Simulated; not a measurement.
# SnO: field gradients as cell or settings change, part 3 of 4

Aim: follow the field gradients at the nuclei of SnO through further changes. The cell is a structure deposited in the COD. Its positions were relaxed in an earlier run. Planned: z stretched by -3 %, ions relaxed; z stretched by -2 %, ions relaxed; z stretched by -1 %, ions relaxed; z stretched by +1 %, ions relaxed.

DFT, PBE, plane-wave PAW, default files, scalar-relativistic, frozen cores. The steps go on from the part before.

**4. Z stretched by -1 %, ions relaxed**

Input file input.yaml:

```yaml
crystal:
  lattice:
    - [2.5, -2.86, 0.0]
    - [2.5, 2.86, 0.0]
    - [0.0, 0.0, 11.0088]
  atoms:
    - { symbol: Sn, position: [6.44613e-05, -6.44613e-05, -0.0141813991] }
    - { symbol: Sn, position: [-6.44613e-05, 6.44613e-05, 0.4858186009] }
    - { symbol: Sn, position: [0.4996782207, 0.5003217793, 0.2711709667] }
    - { symbol: Sn, position: [0.5003217793, 0.4996782207, 0.7711709667] }
    - { symbol: O, position: [0.9998128461, 0.5000024912, 0.3785052162] }
    - { symbol: O, position: [0.0001871539, 0.4999975088, 0.8785052162] }
    - { symbol: O, position: [0.4999975088, 0.0001871539, 0.3785052162] }
    - { symbol: O, position: [0.5000024912, 0.9998128461, 0.8785052162] }
kpoints:
  mp_grid: { grid: [8, 8, 3] }
scf:
  occupations: { method: fermi_dirac, width: 0.02 }
hamiltonian:
  xc: pbe
  pseudopotentials: { kind: paw, frozen_core: stored }
output:
  forces: true
  stress: true
  populations: true
  efg: { quadrupole_moments_barn: { Sn: -0.132, O: -0.02558 } }
relax:
  f_tol: 0.02
  max_steps: 60
```

Command:

```bash
> dft run input.yaml --threads 1 --pin off --max-ram 3072MiB --backend cpu --events-out ev --progress --plain --runs-dir out
```

What it wrote:

```text
Warning: output.stress: scf.convergence.dr2_threshold = 1e-7 eV (the SCF's general default) is looser than the 8e-10 eV advised for a printed stress (1e-10 eV for each atom of the cell: 8). What an SCF threshold leaves in a stress goes as its square root, and in the free energy as the threshold itself, and one threshold admits the most on a small cell: of the crystals measured, under no hybrid functional and no lock of the moments, on runs that ended without the residual-converged pass, on stresses that held no estimate of that error, the worst erred by over 100 MPa in a component at 1e-7 eV an atom and by under 5 at 1e-10. Every solve of this run answers to scf.convergence.dr2_threshold, and the tensor of one is reported: a single SCF on the reported geometry and on this run's grids (its basis.xc_grid and basis.ecutrho_ratio typed), with scf.convergence.dr2_threshold at 8e-10 eV or tighter, prints it and tightens no other solve. Else set scf.convergence.dr2_threshold to 8e-10 eV or tighter. The threshold is an SCF's pass mark: one that does not reach it within its budget of iterations ends unconverged, or closes short of it on a stop that the run arms, and scf.convergence.dr2_threshold's page says what that costs each kind of run
Warning: RAYON_NUM_THREADS=1 ignored (pool sized by the plan → 1); use --threads N
Sn: output.efg is read without spin–orbit coupling, which moves field gradients at and beside such atoms by some per cent and up to a factor of two; PAW files take it under magnetization.noncollinear and magnetization.spin_orbit
Engine: dft, x86_64-unknown-linux-gnu
Pseudopotentials: kind: paw
Pseudopotential: Sn, paw, valence charge 14, recommended cutoff 420 eV (normal), Sn.paw
Pseudopotential: O, paw, valence charge 6, recommended cutoff 420 eV (normal), O.paw
Functional definition: PBE
  parameter kappa = 0.804
  parameter beta = 0.06672455060314922
  exchange = pbe_x(kappa = kappa, mu = beta*pi^2/3)
  correlation = pbe_c(beta = beta)
Crystal: 8 atoms, lattice volume = 157.426 Å³
Basis set: ecut = 420 eV, 3113 PW (Γ), exchange–correlation on 54×54×150 points (8 copies of the dense FFT grid, shifted against one another)
Bands: 48, of which v1, the nominal top of the filled ones, is band 40 counted from 1 (39 counted from 0)
Symmetry: 4 space group operations
Space group: Cmc21 (ITA 36), of the structure as read, at distance tolerance 5.4e-5 Å
k-points: 42 of 192 (time reversal used)
Non-local potential: Sn, projectors of the file, l = 0: 2, l = 1: 2, l = 2: 2, l = 3: 2
Non-local potential: O, projectors of the file, l = 0: 2, l = 1: 2, l = 2: 1
PAW form: soft (Blöchl's): semilocal exchange-correlation on the pseudo side does not see the compensation charge
PAW one-centre angular grid: Sn, 590 points (default); XC on 64 Gauss nodes
PAW one-centre angular grid: O, 110 points (default); XC on 64 Gauss nodes
Initial density: superposition of atomic densities (neutral atoms: chi_scale 0, normalization atom), corrected by the library's trained network
Initial wavefunctions: pseudopotential atomic-orbital guess
Functional: x = pbe(κ = 0.804, μ = 0.2195149727645171), c = pbe(β = 0.06672455060314922)
SCF iter   1: F=—  HF=-26366.059722 eV  |F-HF|=—  |Δ(HF+E_count)|=         —  Δρ=1.83e-3  dr2=4.07e-3  ethr=1.77e-3  ⟨swp⟩=6.4  Hψ=7832  notcnv=0
preconditioner: auto → Resta (q_TF=auto, 2.437 Å⁻¹)  ε∞=3.2  [insulator: Δε(μ)=0.663 eV  Ē_g=17.836 eV  σ=0.020 eV  W_gap=1.00  n_scr=42 (ndim 8)  ℏωp=26.5 eV  f_vac=0.053  D(μ)=0.00/eV (n_scr^D=0)  ε∞_Penn≈3.2]
SCF iter   2: F=—  HF=-26366.061937 eV  |F-HF|=—  |Δ(HF+E_count)|=   2.22e-3  Δρ=1.11e-3  dr2=1.66e-3  ethr=5.09e-6  ⟨swp⟩=2.1  Hψ=3708  notcnv=0  defer=127
SCF iter   3: F=—  HF=-26366.063175 eV  |F-HF|=—  |Δ(HF+E_count)|=   1.24e-3  Δρ=2.64e-4  dr2=8.49e-5  ethr=2.07e-6  ⟨swp⟩=2.0  Hψ=2777  notcnv=0  defer=127
SCF iter   4: F=—  HF=-26366.063210 eV  |F-HF|=—  |Δ(HF+E_count)|=   3.53e-5  Δρ=1.29e-4  dr2=3.65e-5  ethr=1.06e-7  ⟨swp⟩=2.2  Hψ=2935  notcnv=0  defer=127
iter 5 did not close the SCF: its close was put off for the readings that it lacked (scf_convergence_deferred on its scf_iter line)
SCF iter   5: F=-26366.063215 eV  HF=-26366.063214 eV  |F-HF|=9.88e-7  |Δ(HF+E_count)|=   4.03e-6  Δρ=5.57e-5  dr2=4.54e-6  ethr=4.56e-8  ⟨swp⟩=2.0  Hψ=2562  notcnv=0  defer=127
SCF iter   6: F=-26366.063216 eV  HF=-26366.063216 eV  |F-HF|=5.89e-8  |Δ(HF+E_count)|=   2.41e-6  Δρ=2.66e-5  dr2=1.14e-6  ethr=5.67e-9  ⟨swp⟩=2.4  Hψ=6483  notcnv=0
SCF 1 converged in 6 iterations: F = -26366.063216 eV  dr2 = 1.14e-6
relax step   1: F+E_penalty+E_count = -26366.06321632 eV  Δ(F+E_penalty+E_count) = +0.000e0 eV  max|allowed force component| = 2.168e-1 eV/Å  Δτ_max = 0.0000 Å  (6 SCF iters, dr2 threshold 1.00e-5 eV, accepted)
Initial density: handed on by an earlier stage of this run
Initial wavefunctions: those handed on with the density
iter 1 solved again at ethr=5.05e-6 eV; its pass at ethr=3.10e-3 eV (dr2=4.04e-3 eV) is discarded
SCF iter   1: F=—  HF=-26366.066428 eV  |F-HF|=—  |Δ(HF+E_count)|=         —  Δρ=2.07e-3  dr2=3.89e-3  ethr=5.05e-6  ⟨swp⟩=2.0  Hψ=6205  notcnv=0  defer=125
preconditioner: auto → Resta (q_TF=auto, 2.437 Å⁻¹)  ε∞=3.2  [insulator: Δε(μ)=0.533 eV  Ē_g=17.772 eV  σ=0.020 eV  W_gap=1.00  n_scr=42 (ndim 8)  ℏωp=26.5 eV  f_vac=0.049  D(μ)=0.00/eV (n_scr^D=0)  ε∞_Penn≈3.2]
SCF iter   2: F=—  HF=-26366.065550 eV  |F-HF|=—  |Δ(HF+E_count)|=   8.78e-4  Δρ=8.99e-4  dr2=1.03e-3  ethr=4.86e-6  ⟨swp⟩=3.0  Hψ=3729  notcnv=0  defer=125
SCF iter   3: F=—  HF=-26366.065369 eV  |F-HF|=—  |Δ(HF+E_count)|=   1.81e-4  Δρ=5.36e-4  dr2=3.23e-4  ethr=1.29e-6  ⟨swp⟩=2.0  Hψ=2481  notcnv=0  defer=125
SCF iter   4: F=—  HF=-26366.065322 eV  |F-HF|=—  |Δ(HF+E_count)|=   4.68e-5  Δρ=9.11e-5  dr2=1.34e-5  ethr=4.03e-7  ⟨swp⟩=2.0  Hψ=2731  notcnv=0  defer=125
SCF iter   5: F=-26366.065328 eV  HF=-26366.065327 eV  |F-HF|=1.48e-6  |Δ(HF+E_count)|=   4.48e-6  Δρ=3.02e-5  dr2=1.27e-6  ethr=3.67e-9  ⟨swp⟩=5.0  Hψ=7078  notcnv=0
SCF 2 converged in 5 iterations: F = -26366.065328 eV  dr2 = 1.27e-6
relax step   2: F+E_penalty+E_count = -26366.06532838 eV  Δ(F+E_penalty+E_count) = -2.112e-3 eV  max|allowed force component| = 1.635e-1 eV/Å  Δτ_max = 0.0204 Å  (5 SCF iters, dr2 threshold 2.94e-6 eV, accepted)
SCF iter   1: F=—  HF=-26366.068450 eV  |F-HF|=—  |Δ(HF+E_count)|=         —  Δρ=9.23e-4  dr2=7.54e-4  ethr=9.27e-6  ⟨swp⟩=3.4  Hψ=4756  notcnv=0  defer=125
preconditioner: auto → Resta (q_TF=auto, 2.437 Å⁻¹)  ε∞=3.2  [insulator: Δε(μ)=0.597 eV  Ē_g=17.821 eV  σ=0.020 eV  W_gap=1.00  n_scr=42 (ndim 8)  ℏωp=26.5 eV  f_vac=0.049  D(μ)=0.00/eV (n_scr^D=0)  ε∞_Penn≈3.2]
SCF iter   2: F=—  HF=-26366.068255 eV  |F-HF|=—  |Δ(HF+E_count)|=   1.95e-4  Δρ=3.96e-4  dr2=1.96e-4  ethr=9.42e-7  ⟨swp⟩=3.0  Hψ=4196  notcnv=0  defer=125
SCF iter   3: F=—  HF=-26366.068216 eV  |F-HF|=—  |Δ(HF+E_count)|=   3.91e-5  Δρ=2.33e-4  dr2=5.82e-5  ethr=2.45e-7  ⟨swp⟩=2.0  Hψ=2471  notcnv=0  defer=125
SCF iter   4: F=—  HF=-26366.068206 eV  |F-HF|=—  |Δ(HF+E_count)|=   1.03e-5  Δρ=3.84e-5  dr2=2.34e-6  ethr=7.27e-8  ⟨swp⟩=2.0  Hψ=2728  notcnv=0  defer=125
SCF iter   5: F=-26366.068207 eV  HF=-26366.068206 eV  |F-HF|=2.21e-7  |Δ(HF+E_count)|=   5.53e-7  Δρ=1.22e-5  dr2=2.07e-7  ethr=2.09e-9  ⟨swp⟩=5.0  Hψ=6458  notcnv=0
SCF 3 converged in 5 iterations: F = -26366.068207 eV  dr2 = 2.07e-7
relax step   3: F+E_penalty+E_count = -26366.06820652 eV  Δ(F+E_penalty+E_count) = -2.878e-3 eV  max|allowed force component| = 2.579e-3 eV/Å  Δτ_max = 0.0089 Å  (5 SCF iters, dr2 threshold 1.67e-6 eV, accepted)
iter 1 solved again at ethr=2.59e-10 eV; its pass at ethr=3.10e-3 eV (dr2=2.07e-7 eV) is discarded
SCF iter   1: F=—  HF=-26366.068208 eV  |F-HF|=—  |Δ(HF+E_count)|=         —  Δρ=1.23e-5  dr2=2.07e-7  ethr=2.59e-10  ⟨swp⟩=1.0  Hψ=5050  notcnv=0  defer=125
preconditioner: auto → Resta (q_TF=auto, 2.437 Å⁻¹)  ε∞=3.2  [insulator: Δε(μ)=0.593 eV  Ē_g=17.815 eV  σ=0.020 eV  W_gap=1.00  n_scr=42 (ndim 8)  ℏωp=26.5 eV  f_vac=0.049  D(μ)=0.00/eV (n_scr^D=0)  ε∞_Penn≈3.2]
SCF iter   2: F=-26366.068207 eV  HF=-26366.068206 eV  |F-HF|=1.13e-7  |Δ(HF+E_count)|=   1.66e-6  Δρ=7.69e-6  dr2=8.92e-8  ethr=1.25e-10  ⟨swp⟩=3.1  Hψ=6896  notcnv=0
SCF 4 converged in 2 iterations: F = -26366.068207 eV  dr2 = 8.92e-8
relax step   4: F+E_penalty+E_count = -26366.06820654 eV  Δ(F+E_penalty+E_count) = -2.361e-8 eV  max|allowed force component| = 2.568e-3 eV/Å  Δτ_max = 0.0000 Å  (2 SCF iters, accepted)
NSCF: frozen V_eff on 42 k-points
the band table was solved once a step of the walk had ended and its energy, with any forces and stress, was formed, with the checks that follow a solve (8858 applications of the Hamiltonian). They found nothing against the state; the energy, forces and stress were not computed again (output.eigenvalues in the input reference)
SCF converged after 2 iterations
Free energy (F): -26366.068207 eV
Harris-Foulkes:  -26366.068206 eV  (|F-HF|=1.13e-7)
Internal energy: -26366.068207 eV  (E = F + TS)
E sigma→0 (E₀):  -26366.068207 eV
Fermi energy:    8.602927 eV
--- Per-component energies (eV) ---
  E_band       = -479.993452
  E_kinetic    = 1446.463746
  E_local      = -6387.344939  (includes V_loc(G=0)·N_el)
  E_nonlocal   = 63.906170
  E_hartree    = 3359.379915
  E_xc         = -1825.414258
  E_vxc        = -760.312048  (∫ρ·V_xc dr)
  E_paw        = -17176.362726  (= ΣΔE_a)
  E_vpaw       = -1561.475765  (= ΣTr[D̂ρ^β])
  E_aug_tail   = 0.009565  (compensation charges beyond the density's cutoff)
  E_ewald      = -5846.705678
  E_smearing   = -0.000000  (= −TS)
  E_closure    = -0.000000  (closes the sum)
  Σ components = -26366.068207   (vs F -26366.068207, Δ=0.00e0)
--- Forces (eV/Å), atoms counted from 1 ---
  atom   1  Sn    -0.00000000     0.00008555     0.00197708
  atom   2  Sn    -0.00000000    -0.00008555     0.00197708
  atom   3  Sn    -0.00000000    -0.00256755    -0.00137471
  atom   4  Sn    -0.00000000     0.00256755    -0.00137471
  atom   5  O      0.00059803     0.00132322    -0.00030152
  atom   6  O     -0.00059803    -0.00132322    -0.00030152
  atom   7  O     -0.00059803     0.00132322    -0.00030152
  atom   8  O      0.00059803    -0.00132322    -0.00030152
  max |Σ_I F_I| component: 1.34e-6 eV/Å
--- Stress (GPa, compression-positive) ---
       13.229767       0.000000       0.000000
        0.000000      -6.237412       0.000000
        0.000000       0.000000      -0.542809
  P = ⅓ Tr σ = 2.1498 GPa (21.498 kbar)
--- PAW observables at the nuclei: V_zz in 10²¹ V/m², potentials from the cell's mean, atoms counted from 1 ---
  atom   1  Sn V_zz =   -17.474532   η = 0.2519   by run symmetry: allowed   C_q = +55.7743 MHz
            electrostatic potential = -8171.366323 V   contact ρ = none
  atom   2  Sn V_zz =   -17.474532   η = 0.2519   by run symmetry: allowed   C_q = +55.7743 MHz
            electrostatic potential = -8171.366323 V   contact ρ = none
  atom   3  Sn V_zz =   -17.474587   η = 0.2518   by run symmetry: allowed   C_q = +55.7744 MHz
            electrostatic potential = -8171.366165 V   contact ρ = none
  atom   4  Sn V_zz =   -17.474587   η = 0.2518   by run symmetry: allowed   C_q = +55.7744 MHz
            electrostatic potential = -8171.366165 V   contact ρ = none
  atom   5  O  V_zz =    -5.141520   η = 0.4208   by run symmetry: allowed   C_q = +3.1801 MHz
            electrostatic potential = -624.123711 V   contact ρ = none
  atom   6  O  V_zz =    -5.141520   η = 0.4208   by run symmetry: allowed   C_q = +3.1801 MHz
            electrostatic potential = -624.123711 V   contact ρ = none
  atom   7  O  V_zz =    -5.141520   η = 0.4208   by run symmetry: allowed   C_q = +3.1801 MHz
            electrostatic potential = -624.123711 V   contact ρ = none
  atom   8  O  V_zz =    -5.141520   η = 0.4208   by run symmetry: allowed   C_q = +3.1801 MHz
            electrostatic potential = -624.123711 V   contact ρ = none
--- Band table (eV; the first three rows and the last of 42) ---
  k-point 0: bands = ["-13.4417", "-13.4380", "-13.1049", "-13.1022", "-13.0984", "-13.0900", "-13.0568", "-13.0539", "-13.0412", "-13.0381", "-13.0225", "-13.0170", "-12.9891", "-12.9863", "-12.9826", "-12.9815", "-12.9788", "-12.9782", "-12.9729", "-12.9669", "-11.5381", "-11.5283", "-8.8744", "-8.8744", "-0.2480", "0.5151", "2.2761", "2.4043", "2.4311", "2.6859", "2.7306", "4.3894", "4.7572", "4.7616", "5.1725", "5.1921", "6.1083", "6.5736", "6.5873", "8.3034", "9.9631", "10.4997", "11.7669", "11.9695", "12.1071", "12.5560", "13.2622", "13.3578"]
  k-point 1: bands = ["-13.4408", "-13.4390", "-13.1015", "-13.1012", "-13.0993", "-13.0941", "-13.0561", "-13.0547", "-13.0404", "-13.0389", "-13.0212", "-13.0185", "-12.9884", "-12.9870", "-12.9806", "-12.9790", "-12.9783", "-12.9772", "-12.9743", "-12.9705", "-11.5356", "-11.5308", "-8.8744", "-8.8743", "-0.1093", "0.2493", "2.4109", "2.4243", "2.6970", "2.7194", "2.7614", "3.7221", "4.7584", "4.7609", "5.1779", "5.1879", "6.5770", "6.5845", "6.7984", "7.8035", "10.1340", "10.3827", "11.9567", "12.0831", "12.1517", "12.4980", "12.7302", "13.2274"]
  k-point 2: bands = ["-13.4356", "-13.4326", "-13.1019", "-13.1015", "-13.0978", "-13.0892", "-13.0640", "-13.0631", "-13.0434", "-13.0419", "-13.0269", "-13.0198", "-13.0190", "-13.0125", "-12.9855", "-12.9845", "-12.9830", "-12.9721", "-12.9679", "-12.9652", "-11.4067", "-11.3968", "-8.9552", "-8.9548", "-0.1646", "0.5300", "2.2704", "2.4971", "2.5039", "2.7064", "2.7270", "3.7118", "4.6065", "5.0163", "5.0654", "5.1650", "6.1676", "6.3344", "6.5488", "8.2524", "10.4341", "10.8180", "10.9551", "12.2620", "12.4186", "12.5639", "12.9031", "12.9082"]
  k-point 41: bands = ["-13.4381", "-13.4341", "-13.3685", "-13.3615", "-13.0844", "-13.0813", "-13.0622", "-13.0622", "-13.0386", "-13.0382", "-13.0170", "-13.0166", "-12.9812", "-12.9716", "-12.9619", "-12.9551", "-12.9531", "-12.9525", "-12.9446", "-12.9415", "-10.0253", "-10.0193", "-9.5728", "-9.5677", "-0.7532", "-0.7186", "0.1126", "0.1158", "2.9393", "3.0376", "3.5873", "3.6705", "5.6243", "5.7564", "5.7565", "5.9806", "6.6979", "6.7721", "6.9868", "6.9869", "9.1853", "9.5802", "9.9669", "10.2988", "12.5390", "12.5590", "12.7523", "13.2495"]
--- Relaxed structure (4 steps of the walk, 4 accepted, 0 SCFs on fresh bases) ---
  F+E_penalty+E_count = -26366.06820654 eV   max|allowed force component| = 2.568e-3 eV/Å
  atoms:
    - { symbol: Sn, position: [4.319631561138625e-6, -4.319631561138625e-6, -0.013136923032294577] }
    - { symbol: Sn, position: [-4.319631561138644e-6, 4.319631561138644e-6, 0.4868630769677055] }
    - { symbol: Sn, position: [0.49987287556023435, 0.5001271244397656, 0.2701335092675395] }
    - { symbol: Sn, position: [0.5001271244397656, 0.49987287556023435, 0.7701335092675397] }
    - { symbol: O, position: [0.9999958216718168, 0.4999716388848943, 0.37850170688237766] }
    - { symbol: O, position: [4.178328183446212e-6, 0.5000283611151057, 0.8785017068823776] }
    - { symbol: O, position: [0.5000283611151057, 4.178328183446212e-6, 0.37850170688237766] }
    - { symbol: O, position: [0.4999716388848943, 0.9999958216718168, 0.8785017068823776] }
--- Löwdin populations: 8 sites ---
  site symbol       q [e]
     0     Sn     13.1830
     1     Sn     13.1830
     2     Sn     13.1830
     3     Sn     13.1830
     4      O      6.7524
     5      O      6.7524
     6      O      6.7524
     7      O      6.7524
  spilling = 0.003230 (of n_electrons = 80.000000)
```

Wall time 2.5 min (1 thread of Intel Xeon at 2.50GHz (Skylake/Cascade Lake), shared host); peak memory 0.59 GiB.

Relaxation path:

| step | energy change (eV) | largest force component (eV/Å) |
| --- | --- | --- |
| 1 | 0.0000 | 0.217 |
| 2 | -0.0021 | 0.163 |
| 3 | -0.0050 | 0.003 |
| 4 | -0.0050 | 0.003 |

Largest displacement: 0.012 Å (atom 2 and its like, Sn); mean 0.006 Å.

The run ends with gap on the mesh 0.59 eV, largest force 0.003 eV/Å, pressure 2.1 GPa.

What changed since step 2 (V_zz in 10²¹ V/m²):

| site | atoms | V_zz, step 2 | V_zz, step 4 | η, step 2 | η, step 4 |
| --- | --- | --- | --- | --- | --- |
| Sn | 1, 2, 3, … | -17.34 | -17.47 | 0.24 | 0.25 |
| O | 5, 6, 7, … | -5.11 | -5.14 | 0.44 | 0.42 |

The sizes of the gradients above 0.15 moved by 0.8 % at Sn (-17.335 to -17.475). With rigid cores the core electrons don't respond to the crystal's field.

(Part 3 of 4 ends here.)
